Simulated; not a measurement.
**C₂H₅ClOSi: one molecule under many settings**

How do the results and run time of C₂H₅ClOSi respond when the settings are drawn wide?

The runs use an electronic-structure code, Gaussian basis; the settings change from run to run.

### Step 1. The relaxed structure

An earlier PBE0-D4 in a triple-zeta def2 set relaxation fixed the geometry.

10 atoms, charge 0, spin multiplicity 1.

Atoms are counted from 1 here; the program's logs count them from 0.

Bond lengths: C1–C2 1.495 Å, C1–H6 1.090 Å, C1–H7 1.092 Å, C1–H8 1.094 Å, C2–Cl3 1.784 Å, C2–O4 1.437 Å, C2–Si5 1.816 Å, O4–Si5 1.675 Å, Si5–H9 1.476 Å, Si5–H10 1.479 Å. Angles: C2–C1–H6 110.5°, C2–C1–H7 110.0°, C2–C1–H8 109.8°, H6–C1–H7 109.0°, H6–C1–H8 108.8°, H7–C1–H8 108.7°, C1–C2–Cl3 111.3°, C1–C2–O4 114.4°, C1–C2–Si5 128.5°, Cl3–C2–O4 111.9°, Cl3–C2–Si5 117.7°, O4–C2–Si5 60.7°, C2–O4–Si5 70.9°, C2–Si5–O4 48.4°, C2–Si5–H9 121.3°, C2–Si5–H10 122.4°, O4–Si5–H9 117.1°, O4–Si5–H10 115.6° and more.

### Step 2. PBEsol/6-31G*

Options: a point charge of 1.00 e beside it.

in.yaml reads:

```yaml
crystal:
  periodic: [false, false, false]
  atoms:
    - {symbol: C, position_ang: [-0.995193, -0.993747, 0.067052]}
    - {symbol: C, position_ang: [0.253370, -0.215692, 0.334648]}
    - {symbol: Cl, position_ang: [1.018362, -0.726127, 1.863298]}
    - {symbol: O, position_ang: [1.190439, -0.203105, -0.754588]}
    - {symbol: Si, position_ang: [0.768961, 1.373436, -0.376516]}
    - {symbol: H, position_ang: [-1.707450, -0.865288, 0.882195]}
    - {symbol: H, position_ang: [-1.454128, -0.654877, -0.863878]}
    - {symbol: H, position_ang: [-0.755350, -2.056533, -0.027264]}
    - {symbol: H, position_ang: [1.797890, 2.207578, 0.274430]}
    - {symbol: H, position_ang: [-0.033702, 2.083055, -1.396478]}
basis:
  gaussian: {orbitals: "6-31G*", point_charges: [{charge: 1.00, position_ang: [6.716, -0.842, -0.915]}]}
hamiltonian: {xc: {name: PBEsol}}
output: {forces: true}
```

The run is started by

```
> dft run in.yaml --threads 4 --pin off --events-out ev --progress --plain --max-ram 10444MiB
```

Standard output:

```text
Functional definition: PBEsol
  name "PBEsol"
  cite "Perdew et al., Phys. Rev. Lett. 100, 136406 (2008) doi:10.1103/PhysRevLett.100.136406"
  cite "Perdew, Burke & Ernzerhof, Phys. Rev. Lett. 77, 3865 (1996) doi:10.1103/PhysRevLett.77.3865"
  parent pbesol
  exchange = pbesol_x
  correlation = pbesol_c
1118 factors; their error is unknown
mean field evaluation 1: about -24529.8849 eV, gradient 6.1e1 eV
mean field evaluation 2: about -24482.3527 eV, gradient 1.5e2 eV
mean field evaluation 4: about -24537.7853 eV, gradient 1.3e1 eV
mean field evaluation 8: about -24538.0965 eV, gradient 9.2e-2 eV
mean field evaluation 16: about -24538.0085 eV, gradient 9.4e-5 eV
mean field -24538.00854212 eV, -901.7551814632 hartree, gradient 1.3e-5 eV, S^2 0.000000; 0 other end points of the search recorded, 0 dependent functions left out
the calculation of the forces begins
reference -24538.00857476 eV, -901.7551826628 hartree; 28, 28 occupied and 65, 65 virtual orbitals, 1118 factors
Total energy: -24538.00857476 eV, -901.7551826628 hartree
Atom 0 at    -0.995193    -0.993747     0.067052 Å, force     0.199286     0.163173     0.039244 eV/Å
Atom 1 at     0.253370    -0.215692     0.334648 Å, force    -0.248126    -0.184350     0.017594 eV/Å
Atom 2 at     1.018362    -0.726127     1.863298 Å, force     0.259838    -0.138216     0.425510 eV/Å
Atom 3 at     1.190439    -0.203105    -0.754588 Å, force     0.581265    -1.003820    -0.470883 eV/Å
Atom 4 at     0.768961     1.373436    -0.376516 Å, force    -0.464833     1.114470     0.088228 eV/Å
Atom 5 at    -1.707450    -0.865288     0.882195 Å, force    -0.307716     0.050266     0.319338 eV/Å
Atom 6 at    -1.454128    -0.654877    -0.863878 Å, force    -0.200698     0.134530    -0.361309 eV/Å
Atom 7 at    -0.755350    -2.056533    -0.027264 Å, force     0.084974    -0.435273    -0.037174 eV/Å
Atom 8 at     1.797890     2.207578     0.274430 Å, force     0.292394     0.169029     0.181731 eV/Å
Atom 9 at    -0.033702     2.083055    -1.396478 Å, force    -0.136748     0.147212    -0.221313 eV/Å
Dipole moment:    -0.479899     0.355431    -0.174369 e Å
```

Run time: 0.95 s. Hardware: 4 threads of Arm Neoverse V1, shared host.

Largest force 1.252 eV/Å, dipole 2.99 D.

### Step 3. PBE/def2-TZVPD

Options: charge -1, multiplicity 2, finite nuclei, D3(BJ) with three-body dispersion.

in.yaml, as its differences from that of step 2:

```diff
@@ -14,4 +14,6 @@
 basis:
-  gaussian: {orbitals: "6-31G*", point_charges: [{charge: 1.00, position_ang: [6.716, -0.842, -0.915]}]}
-hamiltonian: {xc: {name: PBEsol}}
+  gaussian: {orbitals: def2-TZVPD, nuclear_model: gaussian}
+total_charge: -1
+magnetization: {spin_polarized: true, initial_magnetization: 1}
+hamiltonian: {xc: {name: PBE}, dispersion: d3bjatm}
 output: {forces: true}
```

Same command.

Standard output:

```text
Functional definition: PBE
  name "PBE"
  cite "Perdew, Burke & Ernzerhof, Phys. Rev. Lett. 77, 3865 (1996) doi:10.1103/PhysRevLett.77.3865"
  parent pbe
  parameter kappa = 0.804
  parameter beta = 0.06672455060314922
  exchange = pbe_x(kappa = kappa, mu = beta*pi^2/3)
  correlation = pbe_c(beta = beta)
1342 factors; their error is unknown
mean field evaluation 1: about -24584.0888 eV, gradient 3.6e1 eV
mean field evaluation 2: about -24564.4084 eV, gradient 7.1e1 eV
mean field evaluation 4: about -24590.1529 eV, gradient 6.2e0 eV
mean field evaluation 8: about -24590.3096 eV, gradient 1.2e-1 eV
mean field evaluation 16: about -24590.2725 eV, gradient 1.5e-3 eV
mean field evaluation 32: about -24589.1371 eV, gradient 6.2e0 eV
mean field -24590.27253556 eV, -903.6758477965 hartree, gradient 1.3e-5 eV, S^2 0.752563; 8 other end points of the search recorded, 0 dependent functions left out
the calculation of the forces begins
reference -24590.27259292 eV, -903.6758499043 hartree; 29, 28 occupied and 219, 220 virtual orbitals, 1342 factors
Total energy: -24590.51081561 eV, -903.6846044268 hartree
Atom 0 at    -0.995193    -0.993747     0.067052 Å, force     0.072386    -0.132533     0.081309 eV/Å
Atom 1 at     0.253370    -0.215692     0.334648 Å, force    -0.506506     0.020293    -0.210981 eV/Å
Atom 2 at     1.018362    -0.726127     1.863298 Å, force     0.379564    -0.597763     1.070415 eV/Å
Atom 3 at     1.190439    -0.203105    -0.754588 Å, force     0.490529    -1.427013    -0.682720 eV/Å
Atom 4 at     0.768961     1.373436    -0.376516 Å, force    -0.347181     2.241116     0.059263 eV/Å
Atom 5 at    -1.707450    -0.865288     0.882195 Å, force    -0.217480     0.023011     0.206251 eV/Å
Atom 6 at    -1.454128    -0.654877    -0.863878 Å, force    -0.086340     0.113482    -0.212412 eV/Å
Atom 7 at    -0.755350    -2.056533    -0.027264 Å, force     0.011965    -0.426412    -0.058251 eV/Å
Atom 8 at     1.797890     2.207578     0.274430 Å, force     0.251799     0.106647     0.068225 eV/Å
Atom 9 at    -0.033702     2.083055    -1.396478 Å, force    -0.048734     0.079171    -0.321099 eV/Å
Dipole moment:    -0.557280    -0.437331     0.272568 e Å
```

Wall time 13 s (4 threads of Arm Neoverse V1, shared host); peak memory 0.6 GiB.

Largest force 2.269 eV/Å, ⟨S²⟩ 0.753.

### Step 4. r2SCAN50/def2-TZVP

Options: atoms shaken by 0.08 Å, D4 dispersion.

in.yaml reads:

```yaml
crystal:
  periodic: [false, false, false]
  atoms:
    - {symbol: C, position_ang: [-1.141611, -0.965977, 0.097276]}
    - {symbol: C, position_ang: [0.320662, -0.345638, 0.352311]}
    - {symbol: Cl, position_ang: [1.003341, -0.782000, 1.812838]}
    - {symbol: O, position_ang: [1.243826, -0.182993, -0.592801]}
    - {symbol: Si, position_ang: [0.738041, 1.299492, -0.375811]}
    - {symbol: H, position_ang: [-1.693697, -0.780674, 0.881223]}
    - {symbol: H, position_ang: [-1.440220, -0.650494, -0.830003]}
    - {symbol: H, position_ang: [-0.826521, -2.094613, -0.074551]}
    - {symbol: H, position_ang: [1.814366, 2.196944, 0.249587]}
    - {symbol: H, position_ang: [0.029643, 2.183941, -1.431872]}
basis:
  gaussian: {orbitals: def2-TZVP}
hamiltonian: {xc: {name: r2SCAN50}, dispersion: d4}
output: {forces: true}
```

Launched as before.

Standard output:

```text
Functional definition: r2SCAN50
  name "r2SCAN50"
  cite "Bursch, Neugebauer, Ehlert & Grimme, J. Chem. Phys. 156, 134105 (2022) doi:10.1063/5.0086040"
  cite "Furness, Kaplan, Ning, Perdew & Sun, J. Phys. Chem. Lett. 11, 8208 (2020) doi:10.1021/acs.jpclett.0c02405"
  cite "Furness, Kaplan, Ning, Perdew & Sun, J. Phys. Chem. Lett. 11, 9248 (2020) doi:10.1021/acs.jpclett.0c03077"
  parent r2scan
  parameter a = 0.5
  parameter k0 = 0.174
  parameter k1 = 0.065
  parameter a1 = 4.9479
  exchange = (1 - a)*r2scan_x(k0 = k0, k1 = k1, a1 = a1) + a*exact_x
  correlation = r2scan_c
1406 factors; their error is unknown
mean field evaluation 1: about -24592.7951 eV, gradient 5.0e1 eV
mean field evaluation 2: about -24592.0815 eV, gradient 5.5e1 eV
mean field evaluation 4: about -24597.7912 eV, gradient 2.2e0 eV
mean field evaluation 8: about -24597.8040 eV, gradient 5.1e-2 eV
mean field evaluation 16: about -24597.9674 eV, gradient 1.8e-4 eV
mean field -24597.96742774 eV, -903.9586298684 hartree, gradient 4.5e-5 eV, S^2 0.000000; 0 other end points of the search recorded, 0 dependent functions left out
the calculation of the forces begins
reference -24597.96743502 eV, -903.9586301360 hartree; 28, 28 occupied and 169, 169 virtual orbitals, 1406 factors
Total energy: -24598.04462173 eV, -903.9614666952 hartree
Atom 0 at    -1.141611    -0.965977     0.097276 Å, force     8.287090    -4.084350    -2.852474 eV/Å
Atom 1 at     0.320662    -0.345638     0.352311 Å, force    -4.766597     2.346180     0.750110 eV/Å
Atom 2 at     1.003341    -0.782000     1.812838 Å, force     0.566318    -0.937563     1.985923 eV/Å
Atom 3 at     1.243826    -0.182993    -0.592801 Å, force     2.257378    -3.131624    -3.824203 eV/Å
Atom 4 at     0.738041     1.299492    -0.375811 Å, force    -0.288402     3.927231     1.046841 eV/Å
Atom 5 at    -1.693697    -0.780674     0.881223 Å, force    -2.975542     0.734555     3.703657 eV/Å
Atom 6 at    -1.440220    -0.650494    -0.830003 Å, force    -1.206431     1.046751    -1.846636 eV/Å
Atom 7 at    -0.826521    -2.094613    -0.074551 Å, force    -1.458921     2.044971     0.769707 eV/Å
Atom 8 at     1.814366     2.196944     0.249587 Å, force    -0.798331    -0.739225    -0.336487 eV/Å
Atom 9 at     0.029643     2.183941    -1.431872 Å, force     0.383439    -1.206926     0.603561 eV/Å
Dipole moment:    -0.342331     0.253977    -0.210747 e Å
```

Wall time 4.7 s (4 threads of Arm Neoverse V1, shared host); peak memory 0.57 GiB.

Largest force 9.669 eV/Å, dipole 2.28 D.

### Step 5. CAM-B3LYP/def2-mTZVPP

in.yaml reads:

```yaml
crystal:
  periodic: [false, false, false]
  atoms:
    - {symbol: C, position_ang: [-0.995193, -0.993747, 0.067052]}
    - {symbol: C, position_ang: [0.253370, -0.215692, 0.334648]}
    - {symbol: Cl, position_ang: [1.018362, -0.726127, 1.863298]}
    - {symbol: O, position_ang: [1.190439, -0.203105, -0.754588]}
    - {symbol: Si, position_ang: [0.768961, 1.373436, -0.376516]}
    - {symbol: H, position_ang: [-1.707450, -0.865288, 0.882195]}
    - {symbol: H, position_ang: [-1.454128, -0.654877, -0.863878]}
    - {symbol: H, position_ang: [-0.755350, -2.056533, -0.027264]}
    - {symbol: H, position_ang: [1.797890, 2.207578, 0.274430]}
    - {symbol: H, position_ang: [-0.033702, 2.083055, -1.396478]}
basis:
  gaussian: {orbitals: def2-mTZVPP}
hamiltonian: {xc: {name: CAM-B3LYP}}
```

Same command.

Standard output:

```text
Functional definition: CAM-B3LYP
  name "CAM-B3LYP"
  cite "Yanai, Tew & Handy, Chem. Phys. Lett. 393, 51 (2004) doi:10.1016/j.cplett.2004.06.011"
  cite "Iikura, Tsuneda, Yanai & Hirao, J. Chem. Phys. 115, 3540 (2001) doi:10.1063/1.1383587"
  cite "Becke, Phys. Rev. A 38, 3098 (1988) doi:10.1103/PhysRevA.38.3098"
  cite "Lee, Yang & Parr, Phys. Rev. B 37, 785 (1988) doi:10.1103/PhysRevB.37.785"
  cite "Vosko, Wilk & Nusair, Can. J. Phys. 58, 1200 (1980) doi:10.1139/p80-159"
  parameter alpha = 0.19
  parameter beta = 0.46
  parameter omega = 0.33/bohr
  parameter ac = 0.81
  # Exact exchange under (alpha + beta erf(omega r))/r, Becke's under what is left of 1/r.
  exchange = (1 - alpha - beta)*b88_x + beta*b88_x_sr(omega) + alpha*exact_x + beta*exact_x_lr(omega)
  correlation = (1 - ac)*vwn5_c + ac*lyp_c
1315 factors; their error is unknown
414 factors; integrals over basis functions are off by at most 1.0e-5 eV
mean field evaluation 1: about -24596.5118 eV, gradient 5.7e1 eV
mean field evaluation 2: about -24589.0989 eV, gradient 8.5e1 eV
mean field evaluation 4: about -24602.6667 eV, gradient 3.6e0 eV
mean field evaluation 8: about -24602.6917 eV, gradient 6.9e-2 eV
mean field evaluation 16: about -24602.7701 eV, gradient 6.5e-5 eV
mean field -24602.77007743 eV, -904.1351239890 hartree, gradient 6.5e-5 eV, S^2 0.000000; 0 other end points of the search recorded, 0 dependent functions left out
reference -24602.77020897 eV, -904.1351288230 hartree; 28, 28 occupied and 113, 113 virtual orbitals, 1315 factors
Total energy: -24602.77020897 eV, -904.1351288230 hartree
```

It took 1.6 s on 4 threads of Arm Neoverse V1, shared host; peak memory 0.32 GiB.

(Continued in part 2 of 2.)
